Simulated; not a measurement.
**CH3F3GeO: one molecule under many settings**

Aim: run CH3F3GeO under a spread of inputs, and see what each costs and gives.

Program: an electronic-structure code, Gaussian basis. Level of theory: the settings change from run to run. These are calculated values, not measurements.

## 1. The molecule

The geometry comes from an earlier relaxation with PBE0-D4 in a triple-zeta def2 set; it is a stationary point, not always the lowest conformer.

SMILES `FC(F)(F)[O][GeH3]`, 9 atoms, charge 0, spin multiplicity 1.

Atoms are counted from 1 here; the program's logs count them from 0.

Bond lengths: F1–C2 1.329 Å, C2–F3 1.351 Å, C2–F4 1.345 Å, C2–O5 1.319 Å, O5–Ge6 1.819 Å, Ge6–H7 1.530 Å, Ge6–H8 1.530 Å, Ge6–H9 1.527 Å. Angles: F1–C2–F3 107.5°, F1–C2–F4 107.4°, F1–C2–O5 110.4°, F3–C2–F4 106.0°, F3–C2–O5 112.6°, F4–C2–O5 112.7°, C2–O5–Ge6 122.0°, O5–Ge6–H7 107.1°, O5–Ge6–H8 107.7°, O5–Ge6–H9 101.7°, H7–Ge6–H8 112.8°, H7–Ge6–H9 113.0°, H8–Ge6–H9 113.5°.

## 2. CAM-B3LYP/6-31G

This run has charge -1, multiplicity 2, density fitting with cc-pVTZ-jkfit, D3(BJ) with three-body dispersion, high accuracy.

The input, in.yaml:

```yaml
crystal:
  periodic: [false, false, false]
  atoms:
    - {symbol: F, position_ang: [2.205826, -0.338307, -1.242812]}
    - {symbol: C, position_ang: [0.927917, -0.411026, -0.885312]}
    - {symbol: F, position_ang: [0.210764, 0.285506, -1.794513]}
    - {symbol: F, position_ang: [0.545799, -1.694127, -1.015640]}
    - {symbol: O, position_ang: [0.768316, 0.044450, 0.342448]}
    - {symbol: Ge, position_ang: [-0.873638, 0.446678, 1.015125]}
    - {symbol: H, position_ang: [-1.260975, 1.821166, 0.465898]}
    - {symbol: H, position_ang: [-1.837779, -0.659745, 0.581103]}
    - {symbol: H, position_ang: [-0.597829, 0.459206, 2.516605]}
basis:
  gaussian: {orbitals: 6-31G, fitting: {mean_field: cc-pVTZ-jkfit}}
total_charge: -1
magnetization: {spin_polarized: true, initial_magnetization: 1}
hamiltonian: {xc: {name: CAM-B3LYP}, dispersion: d3bjatm}
accuracy: high
output: {forces: true}
```

Run with:

```sh
dft run in.yaml --threads 4 --pin off --events-out ev --progress --plain --max-ram 10444MiB
```

What it wrote, shortened:

```text
Functional definition: CAM-B3LYP
  name "CAM-B3LYP"
  cite "Yanai, Tew & Handy, Chem. Phys. Lett. 393, 51 (2004) doi:10.1016/j.cplett.2004.06.011"
  cite "Iikura, Tsuneda, Yanai & Hirao, J. Chem. Phys. 115, 3540 (2001) doi:10.1063/1.1383587"
  cite "Becke, Phys. Rev. A 38, 3098 (1988) doi:10.1103/PhysRevA.38.3098"
  cite "Lee, Yang & Parr, Phys. Rev. B 37, 785 (1988) doi:10.1103/PhysRevB.37.785"
  cite "Vosko, Wilk & Nusair, Can. J. Phys. 58, 1200 (1980) doi:10.1139/p80-159"
[...]
  # Exact exchange under (alpha + beta erf(omega r))/r, Becke's under what is left of 1/r.
[...]
692 factors; integrals over basis functions are off by at most 2.6e-2 eV
692 factors; integrals over basis functions are off by at most 1.6e-6 eV
[...]
mean field -67788.17042628 eV, -2491.1693146934 hartree, gradient 9.6e-8 eV, S^2 0.751811; 0 other end points of the search recorded, 0 dependent functions left out
[...]
reference -67788.17044539 eV, -2491.1693153960 hartree; 39, 38 occupied and 41, 42 virtual orbitals, 692 factors
Total energy: -67788.29202724 eV, -2491.1737834465 hartree
Atom 0 at     2.205826    -0.338307    -1.242812 Å, force     2.988307    -0.054917    -1.433900 eV/Å
Atom 1 at     0.927917    -0.411026    -0.885312 Å, force    -0.532578     1.316985     3.507730 eV/Å
Atom 2 at     0.210764     0.285506    -1.794513 Å, force    -1.111895     1.024994    -2.042020 eV/Å
Atom 3 at     0.545799    -1.694127    -1.015640 Å, force    -0.623121    -2.560405    -0.681746 eV/Å
Atom 4 at     0.768316     0.044450     0.342448 Å, force     2.920490    -0.759893    -1.119354 eV/Å
Atom 5 at    -0.873638     0.446678     1.015125 Å, force    -4.113436     1.171065     2.001479 eV/Å
Atom 6 at    -1.260975     1.821166     0.465898 Å, force     0.102816     0.023362    -0.076922 eV/Å
Atom 7 at    -1.837779    -0.659745     0.581103 Å, force     0.097707    -0.086021    -0.103232 eV/Å
Atom 8 at    -0.597829     0.459206     2.516605 Å, force     0.271710    -0.075170    -0.052034 eV/Å
Dipole moment:     0.529383    -0.277552    -0.632113 e Å
```

Run time: 5 s. Hardware: 4 threads of Arm Neoverse V1, shared host.

Largest force 4.722 eV/Å, ⟨S²⟩ 0.752.

## 3. revPBE0/pcseg-2

This run has atoms shaken by 0.15 Å, D4 dispersion.

The input, in.yaml:

```yaml
crystal:
  periodic: [false, false, false]
  atoms:
    - {symbol: F, position_ang: [2.033485, -0.273654, -1.566222]}
    - {symbol: C, position_ang: [0.917330, -0.455234, -1.067936]}
    - {symbol: F, position_ang: [0.207396, 0.233642, -1.832201]}
    - {symbol: F, position_ang: [0.358632, -1.559635, -1.160623]}
    - {symbol: O, position_ang: [0.578368, 0.083238, 0.382524]}
    - {symbol: Ge, position_ang: [-0.582227, 0.522121, 1.173758]}
    - {symbol: H, position_ang: [-1.321132, 1.770609, 0.197846]}
    - {symbol: H, position_ang: [-1.658347, -0.665268, 0.517705]}
    - {symbol: H, position_ang: [-0.742555, 0.211527, 2.422664]}
basis:
  gaussian: {orbitals: pcseg-2}
hamiltonian: {xc: {name: revPBE0}, dispersion: d4}
output: {forces: true}
```

The command is unchanged.

What it wrote, shortened:

```text
Functional definition: revPBE0
  name "revPBE0"
  cite "Zhang & Yang, Phys. Rev. Lett. 80, 890 (1998) doi:10.1103/PhysRevLett.80.890"
  cite "Adamo & Barone, J. Chem. Phys. 110, 6158 (1999) doi:10.1063/1.478522"
  cite "Perdew, Burke & Ernzerhof, Phys. Rev. Lett. 77, 3865 (1996) doi:10.1103/PhysRevLett.77.3865"
[...]
1330 factors; their error is unknown
[...]
mean field -67792.16295400 eV, -2491.3160373812 hartree, gradient 2.3e-5 eV, S^2 0.000000; 0 other end points of the search recorded, 0 dependent functions left out
[...]
reference -67792.16299568 eV, -2491.3160389128 hartree; 38, 38 occupied and 197, 197 virtual orbitals, 1330 factors
Total energy: -67792.59468151 eV, -2491.3319030743 hartree
Atom 0 at     2.033485    -0.273654    -1.566222 Å, force     5.978643    -1.089772     1.111431 eV/Å
Atom 1 at     0.917330    -0.455234    -1.067936 Å, force    -4.590262     3.512736     4.028874 eV/Å
Atom 2 at     0.207396     0.233642    -1.832201 Å, force    -4.309606     5.101302    -2.944615 eV/Å
Atom 3 at     0.358632    -1.559635    -1.160623 Å, force     0.370339    -6.011396     1.188077 eV/Å
Atom 4 at     0.578368     0.083238     0.382524 Å, force    17.881718    -6.221911   -11.772112 eV/Å
Atom 5 at    -0.582227     0.522121     1.173758 Å, force   -16.293982     5.359259    -1.191086 eV/Å
Atom 6 at    -1.321132     1.770609     0.197846 Å, force     0.904512    -0.789436     1.886825 eV/Å
Atom 7 at    -1.658347    -0.665268     0.517705 Å, force     0.212809     0.930015     0.891165 eV/Å
Atom 8 at    -0.742555     0.211527     2.422664 Å, force    -0.154170    -0.790797     6.801441 eV/Å
Dipole moment:     0.405606     0.026255     0.156128 e Å
```

It took 5.5 s on 4 threads of Arm Neoverse V1, shared host; peak memory 0.7 GiB.

Largest force 22.295 eV/Å, dipole 2.09 D.

## 4. wB97X-V/6-31G

This run has coordinates scaled by 0.92, the search for lower states set to off.

The input, in.yaml:

```yaml
crystal:
  periodic: [false, false, false]
  atoms:
    - {symbol: F, position_ang: [2.029360, -0.311242, -1.143387]}
    - {symbol: C, position_ang: [0.853684, -0.378144, -0.814487]}
    - {symbol: F, position_ang: [0.193903, 0.262666, -1.650952]}
    - {symbol: F, position_ang: [0.502135, -1.558597, -0.934389]}
    - {symbol: O, position_ang: [0.706851, 0.040894, 0.315052]}
    - {symbol: Ge, position_ang: [-0.803747, 0.410944, 0.933915]}
    - {symbol: H, position_ang: [-1.160097, 1.675473, 0.428626]}
    - {symbol: H, position_ang: [-1.690757, -0.606966, 0.534615]}
    - {symbol: H, position_ang: [-0.550003, 0.422469, 2.315277]}
basis:
  gaussian: {orbitals: 6-31G}
hamiltonian: {xc: {name: wB97X-V}}
scf: {lower_state_search: off}
output: {forces: true}
```

The command is unchanged.

What it wrote, shortened:

```text
Functional definition: wB97X-V
  name "wB97X-V"
  cite "Mardirossian & Head-Gordon, Phys. Chem. Chem. Phys. 16, 9904 (2014) doi:10.1039/C3CP54374A"
  cite "Becke, J. Chem. Phys. 107, 8554 (1997) doi:10.1063/1.475007"
  cite "Vydrov & Van Voorhis, J. Chem. Phys. 133, 244103 (2010) doi:10.1063/1.3521275"
[...]
      + integral(e_c_pw_opposite_spin*poly(b97_u_opposite, cos0, cos1)) + vv10(b, c)
[...]
776 factors; integrals over basis functions are off by at most 5.3e-4 eV
280 factors; integrals over basis functions are off by at most 2.5e-6 eV
[...]
mean field -67776.71693292 eV, -2490.7484065762 hartree, gradient 6.1e-6 eV, S^2 0.000000; 0 other end points of the search recorded, 0 dependent functions left out
[...]
reference -67776.71693130 eV, -2490.7484065166 hartree; 38, 38 occupied and 42, 42 virtual orbitals, 776 factors
Total energy: -67776.71693130 eV, -2490.7484065166 hartree
Atom 0 at     2.029360    -0.311242    -1.143387 Å, force    11.869241     0.694256    -3.333569 eV/Å
Atom 1 at     0.853684    -0.378144    -0.814487 Å, force     0.841055     0.068971     0.403564 eV/Å
Atom 2 at     0.193903     0.262666    -1.650952 Å, force    -6.288756     6.144925    -7.547657 eV/Å
Atom 3 at     0.502135    -1.558597    -0.934389 Å, force    -3.512752   -11.207882    -0.833831 eV/Å
Atom 4 at     0.706851     0.040894     0.315052 Å, force     1.962226     2.785457     8.391973 eV/Å
Atom 5 at    -0.803747     0.410944     0.933915 Å, force    -2.546324     0.960810     1.890752 eV/Å
Atom 6 at    -1.160097     1.675473     0.428626 Å, force    -0.827497     2.518686    -0.965551 eV/Å
Atom 7 at    -1.690757    -0.606966     0.534615 Å, force    -1.815040    -2.022508    -0.812476 eV/Å
Atom 8 at    -0.550003     0.422469     2.315277 Å, force     0.317846     0.057284     2.806797 eV/Å
Dipole moment:    -0.538483     0.177990     0.356297 e Å
Checks for a lower state left out: stability, starts, cluster_reference, orbital_swaps, neighbouring_geometries, increment
```

Wall time 3.1 s (4 threads of Arm Neoverse V1, shared host).

Largest force 12.348 eV/Å, dipole 3.22 D.

## 5. B97M-V/cc-pVTZ-DK

Options: multiplicity 3.

The input, in.yaml:

```yaml
crystal:
  periodic: [false, false, false]
  atoms:
    - {symbol: F, position_ang: [2.205826, -0.338307, -1.242812]}
    - {symbol: C, position_ang: [0.927917, -0.411026, -0.885312]}
    - {symbol: F, position_ang: [0.210764, 0.285506, -1.794513]}
    - {symbol: F, position_ang: [0.545799, -1.694127, -1.015640]}
    - {symbol: O, position_ang: [0.768316, 0.044450, 0.342448]}
    - {symbol: Ge, position_ang: [-0.873638, 0.446678, 1.015125]}
    - {symbol: H, position_ang: [-1.260975, 1.821166, 0.465898]}
    - {symbol: H, position_ang: [-1.837779, -0.659745, 0.581103]}
    - {symbol: H, position_ang: [-0.597829, 0.459206, 2.516605]}
basis:
  gaussian: {orbitals: cc-pVTZ-DK}
magnetization: {spin_polarized: true, initial_magnetization: 2}
hamiltonian: {xc: {name: B97M-V}}
```

Same command.

What it wrote, shortened:

```text
Functional definition: B97M-V
  name "B97M-V"
  cite "Mardirossian & Head-Gordon, J. Chem. Phys. 142, 074111 (2015) doi:10.1063/1.4907719"
  cite "Becke, J. Chem. Phys. 107, 8554 (1997) doi:10.1063/1.475007"
  cite "Vydrov & Van Voorhis, J. Chem. Phys. 133, 244103 (2010) doi:10.1063/1.3521275"
  # Of w^i u^j: cxij and so on, Table III.
[...]
  gx(w, u) = cx00 + cx01*u + cx02*u^2 + (cx10 + cx11*u)*w
  gss(w, u) = css00 + css02*u^2 + css10*w + (css32*w^3 + css42*w^4)*u^2
  gos(w, u) = cos00 + cos01*u + cos03*u^3 + cos10*w + cos32*w^3*u^2
[...]
      + integral(e_c_pw_mod_opposite_spin*gos(b97_w_opposite, b97_u_opposite)) + vv10(b, c)
1323 factors; their error is unknown
[...]
mean field -68385.35489486 eV, -2513.1154391279 hartree, gradient 2.8e-5 eV, S^2 2.004931; 6 other end points of the search recorded, 0 dependent functions left out
reference -68385.35495396 eV, -2513.1154412997 hartree; 39, 37 occupied and 196, 198 virtual orbitals, 1323 factors
Total energy: -68385.35495396 eV, -2513.1154412997 hartree
Relativity: scalar
```

Wall time 35 s (4 threads of Arm Neoverse V1, shared host); peak memory 0.71 GiB.

⟨S²⟩ 2.005.

## 6. B3LYP/x2c-TZVPPall

Options: high accuracy, the search for lower states set to light.

in.yaml: that of step 5 with these lines changed.

```diff
@@ -13,4 +13,5 @@
 basis:
-  gaussian: {orbitals: cc-pVTZ-DK}
-magnetization: {spin_polarized: true, initial_magnetization: 2}
-hamiltonian: {xc: {name: B97M-V}}
+  gaussian: {orbitals: x2c-TZVPPall}
+hamiltonian: {xc: {name: B3LYP}}
+accuracy: high
+scf: {lower_state_search: light}
```

Same command.

What it wrote, shortened:

```text
Functional definition: B3LYP
  name "B3LYP"
  cite "Stephens, Devlin, Chabalowski & Frisch, J. Phys. Chem. 98, 11623 (1994) doi:10.1021/j100096a001"
  cite "Becke, Phys. Rev. A 38, 3098 (1988) doi:10.1103/PhysRevA.38.3098"
  cite "Lee, Yang & Parr, Phys. Rev. B 37, 785 (1988) doi:10.1103/PhysRevB.37.785"
  cite "Vosko, Wilk & Nusair, Can. J. Phys. 58, 1200 (1980) doi:10.1139/p80-159"
[...]
4280 factors; integrals over basis functions are off by at most 2.9e-8 eV
[...]
mean field -68411.15039337 eV, -2514.0634062133 hartree, gradient 4.1e-8 eV, S^2 0.000000; 0 other end points of the search recorded, 0 dependent functions left out
reference -68411.15043507 eV, -2514.0634077454 hartree; 38, 38 occupied and 207, 207 virtual orbitals, 4280 factors
Total energy: -68411.15043507 eV, -2514.0634077454 hartree
Relativity: scalar
```

It took 16 s on 4 threads of Arm Neoverse V1, shared host; peak memory 1.8 GiB.

(Part 1 of 2 ends here.)
